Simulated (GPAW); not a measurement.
Runs of GPAW 26.7.0 on CoW3. It takes space group Pm-3m (No. 221, cubic). The conventional cell has a = 3.907 Å, b = 3.907 Å, c = 3.907 Å, α = 90.00°, β = 90.00°, γ = 90.00°. W (site symmetry 4/mmm) is surrounded by 8 W at 2.76 Å and 4 Co at 2.76 Å. Around Co (site symmetry m-3m) lie 12 W at 2.76 Å. The cell comes from a database or a generator and needn't be the stable form of this composition.

```tsv
level	gap on the mesh (eV)	pressure (GPa)	moment (μB)	relaxed volume (Å³/atom)
PBEsol	none	0.0	(b)	14.36
PBEsol+D4	none	0.0	0.88	14.18
PBEsol+D3	none	-0.1	0.85	14.05
PBEsol+D3(BJ)	none	-0.1	(c)	14.01
PBEsol+D3(BJ)+ATM	none	-0.1	0.85	(a)
```

Alike in all rows: task relaxation of cell and atoms; potentials or basis PAW data sets generated in the run's folder for this functional, pw; spin collinear, ferromagnetic start; cell relaxed; k mesh 5 × 5 × 5; cutoff (eV) 600; smearing fermi-dirac 0.05 eV.

Task: Fill in the values left out.

Result: (a) 14.08; (b) 0.93; (c) 0.83.

Caveats: each step starts from the last one's moments, so a moment once lost doesn't come back; the real-space grid changes only in steps as the cell moves; pairwise dispersion overbinds metals, which lowers pressure and volume (some runs).

A k mesh can miss the band edges, and the runs leave out spin-orbit coupling on W.

A gap of «none» marks a metal or a gap under the smearing width.

Run times: 5 timed runs behind this (inputs of 4 atoms) needed 3.9 to 4.1 min of wall time each (median 4 min), on one thread of Arm Neoverse V1. Among them: PBEsol cell relaxation, 3.9 min; PBEsol+D3(BJ) cell relaxation, 3.9 min; PBEsol+D3 cell relaxation, 4.1 min; PBEsol+D4 cell relaxation, 4.1 min. The times give a sense of scale, and aren't a controlled comparison. The hosts were shared with other jobs.
